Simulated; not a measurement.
**Ba (Pm-3m): convergence test of the k-point mesh, by script**

How fine a k-point mesh does Ba (Pm-3m) need? A script is to give a convergence test of the k-point mesh; the system is Ba (Pm-3m).

All numbers are computed with an electronic-structure code, driven from Python. Level of theory: DFT PBEsol, plane waves, PAW.

### 1 Starting point

The structure is cubic, space group Pm-3m (No. 221). The conventional cell has a = 3.918 Å, b = 3.918 Å, c = 3.918 Å, α = 90.00°, β = 90.00°, γ = 90.00°. Ba (site symmetry m-3m) has 6 Ba at 3.92 Å as nearest neighbours.

No structure file is read: the coordinates are typed or built in the script.

### 2 The script

kconv_ba.py reads:

```python
"""Convergence of Ba with the k-point mesh."""

import csv

import dft as az

config = {
    "occupations": "Fermi-Dirac",
}

lattice = az.Lattice.of(
    (3.917718, 0.0, 0.0),
    (0.0, 3.917718, 0.0),
    (0.0, 0.0, 3.917718),
)
sites = [
    ("Ba", (0.0, 0.0, 0.0)),
]
crystal = az.Crystal(lattice=lattice)
for symbol, position in sites:
    crystal = crystal.atom(symbol, position)

setup = (
    crystal.calculation()
    .functional(az.Functional.PBESOL)
    .pseudopotentials("paw")
    .occupations(config["occupations"])
)

rows = []
for value in [0.9, 0.7, 0.55, 0.45, 0.35]:
    data = setup.kpoints(spacing=value).run().report
    rows.append((value, data["free_energy_ev"] / len(data["lattice"]["sites"]), data["n_iterations"], data["n_kpoints"]))

with open("kconv.csv", "w", newline="") as handle:
    writer = csv.writer(handle)
    writer.writerow(["spacing (1/A)", "F/atom (eV)", "iterations", "k-points"])
    writer.writerows([round(v, 5) if isinstance(v, float) else v for v in row] for row in rows)

# differences from the last row
for row in rows[:-1]:
    shift = 1000 * (row[1] - rows[-1][1])
    print(f"{row[0]}: {shift:+.2f} meV/atom" + ("  (within 2 meV)" if abs(shift) < 2 else ""))
```

### 3 Launch

Launch:

```
> python kconv_ba.py
```

The log of the run:

```text
DeckWarning: basis.ecutwfc = 420 eV, auto-derived from the records' recommended cutoffs: set by Ba (normal level)
0.9: -510.79 meV/atom
0.7: -7.47 meV/atom
0.55: -7.47 meV/atom
0.45: +22.18 meV/atom
```

(Warnings from the package without file and line.)

Run time: 2.6 s. Hardware: 1 thread of Arm Neoverse V1, shared host; peak memory 0.32 GiB.

kconv.csv, as written:

```csv
spacing (1/A),F/atom (eV),iterations,k-points
0.9,-5862.83851,6,4
0.7,-5862.33519,6,4
0.55,-5862.33519,6,4
0.45,-5862.30554,6,10
0.35,-5862.32772,7,10
```

### 4 Run by run

The 5 runs, in the order started:

```csv
run,k spacing,energy from run 5 (meV/atom),SCF cycles,CPU time (s)
1,0.9,-510.79,6,0.33
2,0.7,-7.47,6,0.22
3,0.55,-7.47,6,0.22
4,0.45,22.18,6,0.41
5,0.35,0.00,7,0.41
```

Energies are free energies F = E - TS of the smeared occupations. 

### 5 Outcome

| quantity | value |
| --- | --- |
| runs compared | 5 |
| last run but one, from the last | +22.18 meV/atom |
| within 5 meV/atom of the last run from | no earlier run |

The last two runs still differ by 22.2 meV/atom, so the sweep hasn't reached convergence. The error takes both signs: k-point sampling isn't variational, and a metal's Fermi surface makes it slow. Reading the output:
- The smearing is wide enough that free energy and stress hold a thermal part of the electrons.
- This isn't the structure that Ba takes at ambient conditions.
- Shifts are counted from the finest mesh, which is itself no proven limit. The structure needn't be the phase that is stable at ambient conditions.
